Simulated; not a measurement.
# CsTe2O6: the cell at several levels of theory, part 2 of 2

Plane waves.

### 3 Relaxation with r2SCAN

It starts from the cell of step 2.

input.yaml

```yaml
crystal:
  lattice:
    - [3.715191786, 2.1449669777, 6.172640348]
    - [-3.715191786, 2.1449669777, 6.172640348]
    - [0.0, -4.2899339555, 6.172640348]
  atoms:
    - { symbol: Cs, position: [0.8765836771, 0.8765836771, 0.8765836771] }
    - { symbol: Cs, position: [0.1234163229, 0.1234163229, 0.1234163229] }
    - { symbol: Te, position: [0.5, 0.0, 0.5] }
    - { symbol: Te, position: [0.5, 0.5, 0.0] }
    - { symbol: Te, position: [0.5, 0.5, 0.5] }
    - { symbol: Te, position: [0.0, 0.5, 0.5] }
    - { symbol: O, position: [0.5749992224, 0.1825087186, 0.1825087186] }
    - { symbol: O, position: [0.8343030293, 0.4289490783, 0.4289490783] }
    - { symbol: O, position: [0.8174912814, 0.4250007776, 0.8174912814] }
    - { symbol: O, position: [0.1825087186, 0.5749992224, 0.1825087186] }
    - { symbol: O, position: [0.4289490783, 0.4289490783, 0.8343030293] }
    - { symbol: O, position: [0.4250007776, 0.8174912814, 0.8174912814] }
    - { symbol: O, position: [0.4289490783, 0.8343030293, 0.4289490783] }
    - { symbol: O, position: [0.5710509217, 0.1656969707, 0.5710509217] }
    - { symbol: O, position: [0.8174912814, 0.8174912814, 0.4250007776] }
    - { symbol: O, position: [0.5710509217, 0.5710509217, 0.1656969707] }
    - { symbol: O, position: [0.1656969707, 0.5710509217, 0.5710509217] }
    - { symbol: O, position: [0.1825087186, 0.1825087186, 0.5749992224] }
kpoints:
  mp_grid: { grid: [4, 4, 4] }
hamiltonian:
  xc: r2scan
scf:
  occupations: { method: fermi_dirac, width: 0.02 }
relax:
  f_tol: 0.005
  cell: {}
```

What it wrote:

```text
Engine: dft, x86_64-unknown-linux-gnu
Pseudopotentials: kind: paw
Pseudopotential: Cs, paw, valence charge 9, recommended cutoff 500 eV (meta_gga), Cs.paw
Pseudopotential: Te, paw, valence charge 16, recommended cutoff 500 eV (meta_gga), Te.paw
Pseudopotential: O, paw, valence charge 6, recommended cutoff 500 eV (meta_gga), O.paw
Functional definition: r2SCAN
  parameter k0 = 0.174
  parameter k1 = 0.065
  parameter a1 = 4.9479
  exchange = r2scan_x(k0 = k0, k1 = k1, a1 = a1)
  correlation = r2scan_c
Crystal: 18 atoms, lattice volume = 295.137 Å³
Basis set: ecut = 500 eV, 7511 PW (Γ), exchange–correlation on 240×240×240 points (64 copies of the dense FFT grid, shifted against one another)
Bands: 95, of which v1, the nominal top of the filled ones, is band 77 counted from 1 (76 counted from 0)
Symmetry: 12 space group operations
Space group: R-3m (ITA 166), of the structure as read, at distance tolerance 6.7e-5 Å
k-points: 13 of 64
Non-local potential: Cs, projectors of the file, l = 0: 3, l = 1: 2, l = 2: 2, l = 3: 2
Non-local potential: Te, projectors of the file, l = 0: 2, l = 1: 2, l = 2: 2, l = 3: 2
Non-local potential: O, projectors of the file, l = 0: 2, l = 1: 2, l = 2: 1
PAW form: soft (Blöchl's): semilocal exchange-correlation on the pseudo side does not see the compensation charge
PAW frozen core: Cs, regenerated for the run's functional (the file was generated under x = pbe(κ = 0.804, μ = 0.2195149727645171), c = pbe(β = 0.06672455060314922))
PAW frozen core: Te, regenerated for the run's functional (the file was generated under x = pbe(κ = 0.804, μ = 0.2195149727645171), c = pbe(β = 0.06672455060314922))
PAW frozen core: O, regenerated for the run's functional (the file was generated under x = pbe(κ = 0.804, μ = 0.2195149727645171), c = pbe(β = 0.06672455060314922))
PAW one-centre angular grid: Cs, 302 points (default); XC on 160 Gauss nodes
PAW one-centre angular grid: Te, 590 points (default); XC on 160 Gauss nodes
PAW one-centre angular grid: O, 302 points (default); XC on 160 Gauss nodes
Initial density: superposition of atomic densities (neutral atoms: chi_scale 0, normalization atom), corrected by the library's trained network
Initial wavefunctions: pseudopotential atomic-orbital guess
Functional: x = r2scan, c = r2scan; τ floored in thin density (d = 2e-4 eV/Å³)
SCF iter   1: F=—  HF=-46165.631723 eV  |F-HF|=—  |Δ(HF+E_count)|=         —  Δρ=7.43e-3  dr2=1.80e-1  dr2_τ=7.49e-1  ethr=1.77e-3  ⟨swp⟩=6.1  Hψ=5416  notcnv=0  defer=36
preconditioner: auto → Resta (q_TF=auto, 2.448 Å⁻¹)  ε∞=3.4  [insulator: Δε(μ)=0.528 eV  Ē_g=14.771 eV  σ=0.020 eV  W_gap=1.00  n_scr=64 (ndim 8)  ℏωp=23.1 eV  f_vac=0.098  D(μ)=0.00/eV (n_scr^D=0)  ε∞_Penn≈3.4]
SCF iter   2: F=—  HF=-46165.908330 eV  |F-HF|=—  |Δ(HF+E_count)|=   2.77e-1  Δρ=4.31e-3  dr2=3.70e-2  dr2_τ=3.42e-3  ethr=1.17e-4  ⟨swp⟩=3.0  Hψ=2399  notcnv=0  defer=161
SCF iter   3: F=—  HF=-46165.905539 eV  |F-HF|=—  |Δ(HF+E_count)|=   2.79e-3  Δρ=1.19e-3  dr2=4.41e-3  dr2_τ=6.33e-4  ethr=2.40e-5  ⟨swp⟩=2.0  Hψ=1669  notcnv=0  defer=83
automatic band count: iteration 3 solves 89 bands in place of 95: the levels show a gap, and the empty bands left out lie too high to hold charge; the band table lists the bands solved (type scf.n_extra_bands for more)
SCF iter   4: F=—  HF=-46165.905385 eV  |F-HF|=—  |Δ(HF+E_count)|=   1.54e-4  Δρ=5.59e-4  dr2=8.39e-4  dr2_τ=1.33e-4  ethr=2.86e-6  ⟨swp⟩=2.0  Hψ=1817  notcnv=0  defer=83
SCF iter   5: F=—  HF=-46165.905498 eV  |F-HF|=—  |Δ(HF+E_count)|=   1.13e-4  Δρ=1.44e-4  dr2=5.24e-5  dr2_τ=5.27e-6  ethr=5.45e-7  ⟨swp⟩=2.0  Hψ=1771  notcnv=0  defer=83
SCF iter   6: F=—  HF=-46165.905237 eV  |F-HF|=—  |Δ(HF+E_count)|=   2.61e-4  Δρ=4.78e-5  dr2=9.38e-6  dr2_τ=4.62e-7  ethr=3.40e-8  ⟨swp⟩=2.0  Hψ=1783  notcnv=0  defer=83
SCF iter   7: F=—  HF=-46165.905238 eV  |F-HF|=—  |Δ(HF+E_count)|=   3.38e-7  Δρ=1.25e-5  dr2=7.90e-7  dr2_τ=2.38e-8  ethr=6.09e-9  ⟨swp⟩=2.0  Hψ=1734  notcnv=0  defer=83
SCF iter   8: F=-46165.905238 eV  HF=-46165.905238 eV  |F-HF|=2.65e-8  |Δ(HF+E_count)|=   6.91e-8  Δρ=4.41e-6  dr2=7.13e-8  dr2_τ=3.16e-9  ethr=6.49e-11  ⟨swp⟩=3.0  Hψ=4830  notcnv=0
SCF 1 converged in 8 iterations: F = -46165.905238 eV  dr2 = 7.13e-8
relax step   1: F+E_penalty+E_count = -46165.90523759 eV  Δ(F+E_penalty+E_count) = +0.000e0 eV  max|allowed force component| = 4.816e-1 eV/Å  Δτ_max = 0.0000 Å  P = -5.252 GPa  Ω = 295.137 Å³  (8 SCF iters, dr2 threshold 1.00e-7 eV, accepted)
[... from here on, the SCF cycles and remarks between the steps are left out ...]
relax step   2: F+E_penalty+E_count = -46166.12795009 eV  Δ(F+E_penalty+E_count) = -2.227e-1 eV  max|allowed force component| = 2.816e-1 eV/Å  Δτ_max = 0.0038 Å  P = -0.464 GPa  Ω = 283.932 Å³  energy of the carried Pulay correction = +4.500e-3 eV  (7 SCF iters, dr2 threshold 1.80e-6 eV, accepted)
relax step   3: F+E_penalty+E_count = -46166.14908984 eV  Δ(F+E_penalty+E_count) = -2.114e-2 eV  max|allowed force component| = 1.381e-1 eV/Å  Δτ_max = 0.0234 Å  P = +0.078 GPa  Ω = 284.587 Å³  energy of the carried Pulay correction = +4.232e-3 eV  (6 SCF iters, dr2 threshold 1.80e-6 eV, accepted)
relax step   4: F+E_penalty+E_count = -46166.15618445 eV  Δ(F+E_penalty+E_count) = -7.095e-3 eV  max|allowed force component| = 6.419e-2 eV/Å  Δτ_max = 0.0107 Å  P = +0.064 GPa  Ω = 284.056 Å³  energy of the carried Pulay correction = +4.449e-3 eV  (5 SCF iters, dr2 threshold 1.19e-6 eV, accepted)
relax step   5: F+E_penalty+E_count = -46166.15859325 eV  Δ(F+E_penalty+E_count) = -2.409e-3 eV  max|allowed force component| = 2.360e-2 eV/Å  Δτ_max = 0.0092 Å  P = +0.013 GPa  Ω = 283.937 Å³  energy of the carried Pulay correction = +4.498e-3 eV  (6 SCF iters, dr2 threshold 2.57e-7 eV, accepted)
relax step   6: F+E_penalty+E_count = -46166.15900519 eV  Δ(F+E_penalty+E_count) = -4.119e-4 eV  max|allowed force component| = 1.284e-2 eV/Å  Δτ_max = 0.0038 Å  P = -0.001 GPa  Ω = 283.943 Å³  energy of the carried Pulay correction = +4.495e-3 eV  (7 SCF iters, dr2 threshold 3.48e-8 eV, accepted)
relax step   7: F+E_penalty+E_count = -46166.15912521 eV  Δ(F+E_penalty+E_count) = -1.200e-4 eV  max|allowed force component| = 1.945e-3 eV/Å  Δτ_max = 0.0030 Å  P = -0.003 GPa  Ω = 283.941 Å³  energy of the carried Pulay correction = +4.496e-3 eV  (7 SCF iters, dr2 threshold 1.03e-8 eV, accepted)
relax step   8: F+E_penalty+E_count = -46166.15406232 eV  Δ(F+E_penalty+E_count) = +5.063e-3 eV  max|allowed force component| = 1.747e-3 eV/Å  Δτ_max = 0.0000 Å  P = +0.014 GPa  Ω = 283.941 Å³  stress off target by 1.99e-2 GPa  SCF on the basis re-selected at this cell (its energy is not comparable with the rows above)  (5 SCF iters)
basis re-selected at this cell: Δ(F+E_penalty+E_count) = +5.063e-3 eV, ΔP = +0.017 GPa vs the last step (what re-selecting the basis moved, of the pressure what is left beyond the Pulay correction that the steps carried, after the strain that the cell walked since its last selection, with what the two solves' SCF thresholds leave and, on support functions, any second-order correction that the steps lacked; it is no measure of the basis error at this ecutwfc). This SCF's stress stands 1.99e-2 GPa from its target on what of the cell is left free (relax.cell.stress_tol is 5.00e-2 GPa) and its largest allowed force component is 1.75e-3 eV/Å (relax.f_tol is 5.00e-3 eV/Å): within both
SCF converged after 5 iterations
Free energy (F): -46166.154062 eV
Harris-Foulkes:  -46166.154062 eV  (|F-HF|=0.00e0)
Internal energy: -46166.154062 eV  (E = F + TS)
E sigma→0 (E₀):  -46166.154062 eV
Fermi energy:    8.369603 eV
--- Per-component energies (eV) ---
  E_band       = -1409.464471
  E_kinetic    = 3141.822376
  E_local      = -13564.211833  (includes V_loc(G=0)·N_el)
  E_nonlocal   = -609.483624
  E_hartree    = 6782.763390
  E_xc         = -1665.943740
  E_vxc        = -1992.999480  (∫ρ·V_xc dr)
  E_paw        = -30870.571006  (= ΣΔE_a)
  E_vpaw       = -2073.674388  (= ΣTr[D̂ρ^β])
  E_aug_tail   = 0.012415  (compensation charges beyond the density's cutoff)
  E_vtau       = 123.542484  (kinetic-family band-sum trace: ∫τ·v_τ [+ j·A + Jᵃ·Aᵃ] dr)
  E_ewald      = -9381.397930
  E_core_change = 0.855889  (= ΣΔE_core)
  E_smearing   = -0.000000  (= −TS)
  E_closure    = -0.000000  (closes the sum)
  Σ components = -46166.154062   (vs F -46166.154062, Δ=0.00e0)
--- Forces (eV/Å), atoms counted from 1 ---
  atom   1  Cs    -0.00000000    -0.00000000     0.00076086
  atom   2  Cs     0.00000000     0.00000000    -0.00076086
  atom   3  Te    -0.00000000     0.00000000     0.00000000
  atom   4  Te     0.00000000    -0.00000000     0.00000000
  atom   5  Te     0.00000000     0.00000000     0.00000000
  atom   6  Te     0.00000000    -0.00000000     0.00000000
  atom   7  O      0.00072006     0.00041573     0.00089010
  atom   8  O     -0.00151263    -0.00087332    -0.00124458
  atom   9  O      0.00072006    -0.00041573    -0.00089010
  atom  10  O     -0.00072006     0.00041573     0.00089010
  atom  11  O      0.00000000     0.00174664    -0.00124458
  atom  12  O     -0.00072006    -0.00041573    -0.00089010
  atom  13  O      0.00151263    -0.00087332    -0.00124458
  atom  14  O     -0.00151263     0.00087332     0.00124458
  atom  15  O     -0.00000000     0.00083145    -0.00089010
  atom  16  O      0.00000000    -0.00174664     0.00124458
  atom  17  O      0.00151263     0.00087332     0.00124458
  atom  18  O      0.00000000    -0.00083145     0.00089010
  max |Σ_I F_I| component: 1.17e-17 eV/Å
--- Stress (GPa, compression-positive) ---
        0.011400      -0.000000       0.000000
       -0.000000       0.011400      -0.000000
        0.000000      -0.000000       0.019942
  P = ⅓ Tr σ = 0.0142 GPa (0.142 kbar)
--- Band table (eV; the first three rows and the last of 13) ---
  k-point 0: bands = ["-32.4094", "-32.4094", "-32.3630", "-32.3546", "-32.3400", "-32.3400", "-32.2849", "-32.2725", "-32.2725", "-32.2179", "-32.2179", "-32.2132", "-32.2075", "-32.2017", "-32.2017", "-31.6001", "-31.6001", "-31.5664", "-31.5664", "-31.5592", "-14.9175", "-13.0895", "-13.0895", "-12.9371", "-12.9152", "-12.6483", "-12.6483", "-12.5777", "-12.1972", "-12.1114", "-12.1114", "-11.9716", "-10.9416", "-10.9416", "-4.2655", "-4.2102", "-4.2102", "-1.3329", "-0.7348", "-0.7348", "-0.1242", "-0.1242", "0.1482", "0.2688", "0.2944", "0.2944", "0.4456", "0.7525", "0.8085", "0.8085", "1.7741", "3.3017", "3.4435", "3.4435", "3.7450", "3.7450", "3.7856", "3.8666", "4.0466", "4.0466", "4.6683", "4.6683", "4.9080", "4.9080", "4.9712", "5.0559", "5.0559", "5.0942", "5.1746", "5.1746", "5.2309", "5.2309", "5.2683", "5.5699", "5.8093", "5.8093", "6.1789", "10.4485", "11.5762", "11.5762", "12.0440", "12.0440", "12.7556", "13.6972", "13.8700", "13.8700", "14.2919", "14.2919", "14.3457", "14.6644", "15.7722", "15.7722", "16.0995", "16.2877", "16.2877"]
[... 3 lines left out ...]
--- Relaxed structure (7 steps of the walk, 7 accepted, 1 SCFs on fresh bases) ---
  F+E_penalty+E_count = -46166.15406232 eV   max|allowed force component| = 1.747e-3 eV/Å   (the final SCF, on the basis selected at the relaxed cell)
  cell:  # Å, volume = 283.9408 Å³
    - [3.658621956066126, 2.112306371181319, 6.12353396948242]
    - [-3.658621956066126, 2.112306371181319, 6.12353396948242]
    - [-3.730380015220362e-33, -4.22461274241224, 6.12353396946531]
  atoms:
    - { symbol: Cs, position: [0.877312996593666, 0.877312996593666, 0.877312996593666] }
    - { symbol: Cs, position: [0.12268700340633368, 0.12268700340633368, 0.12268700340633366] }
    - { symbol: Te, position: [0.49999999999999994, -5.551115123125783e-17, 0.5] }
    - { symbol: Te, position: [0.4999999999999999, 0.4999999999999999, 5.551115123125783e-17] }
    - { symbol: Te, position: [0.4999999999999999, 0.4999999999999999, 0.49999999999999994] }
    - { symbol: Te, position: [-5.551115123125783e-17, 0.49999999999999994, 0.5] }
    - { symbol: O, position: [0.5748180133525813, 0.1848739756130091, 0.18487397561300917] }
    - { symbol: O, position: [0.8377686993126097, 0.4289488722985856, 0.4289488722985856] }
    - { symbol: O, position: [0.8151260243869907, 0.4251819866474183, 0.8151260243869907] }
    - { symbol: O, position: [0.1848739756130091, 0.5748180133525813, 0.18487397561300917] }
    - { symbol: O, position: [0.42894887229858536, 0.42894887229858536, 0.8377686993126097] }
    - { symbol: O, position: [0.4251819866474183, 0.8151260243869907, 0.8151260243869907] }
    - { symbol: O, position: [0.4289488722985856, 0.8377686993126097, 0.4289488722985856] }
    - { symbol: O, position: [0.5710511277014143, 0.16223130068739, 0.5710511277014143] }
    - { symbol: O, position: [0.8151260243869907, 0.8151260243869907, 0.42518198664741846] }
    - { symbol: O, position: [0.5710511277014144, 0.5710511277014144, 0.16223130068739022] }
    - { symbol: O, position: [0.16223130068739, 0.5710511277014143, 0.5710511277014143] }
    - { symbol: O, position: [0.18487397561300914, 0.18487397561300914, 0.5748180133525814] }
```

Wall time 19 s (1 × NVIDIA H100 80GB HBM3 with 4 threads of AMD EPYC 7R13 (Zen 3), shared host); peak host memory 1.4 GiB.

Ionic steps:

```csv
step,energy change (meV/atom),largest force (eV/Å),pressure (GPa),volume (Å³/atom)
1,0.0,0.4816,-5.25,16.397
2,-12.4,0.2816,-0.46,15.774
3,-13.5,0.1381,0.08,15.810
4,-13.9,0.0642,0.06,15.781
5,-14.1,0.0236,0.01,15.774
6,-14.1,0.0128,0.00,15.775
7,-14.1,0.0019,0.00,15.774
8,-13.8,0.0017,0.01,15.774
```

Step 8 solves the same cell on a plane-wave basis chosen anew, so the energy can jump there without a move.

The table lists every geometry solved, with passes on a fresh basis, whose energies don't compare exactly with the rows above.

```
                       before   after   change
                a (Å)   7.430   7.317  -1.52 %
                c (Å)  18.518  18.371  -0.80 %
     volume (Å³/atom)  16.397  15.774  -3.79 %
shortest distance (Å)   1.943   1.903  -2.05 %
          space group    R-3m    R-3m     same
```

### 4 The cells side by side

What follows sums up all 2 parts.

```
 level  a (Å)   c (Å)  volume (Å³/atom)  space group  SCF geometries
   PBE  7.430  18.518            16.397         R-3m              11
r2SCAN  7.317  18.371            15.774         R-3m               8
```

What this shows: From the start to the first minimum the volume moved by +4.5 %. The volume runs from r2SCAN (least) to PBE (most), a spread of 3.9 %, or 1.3 % in length if all axes shared it alike.
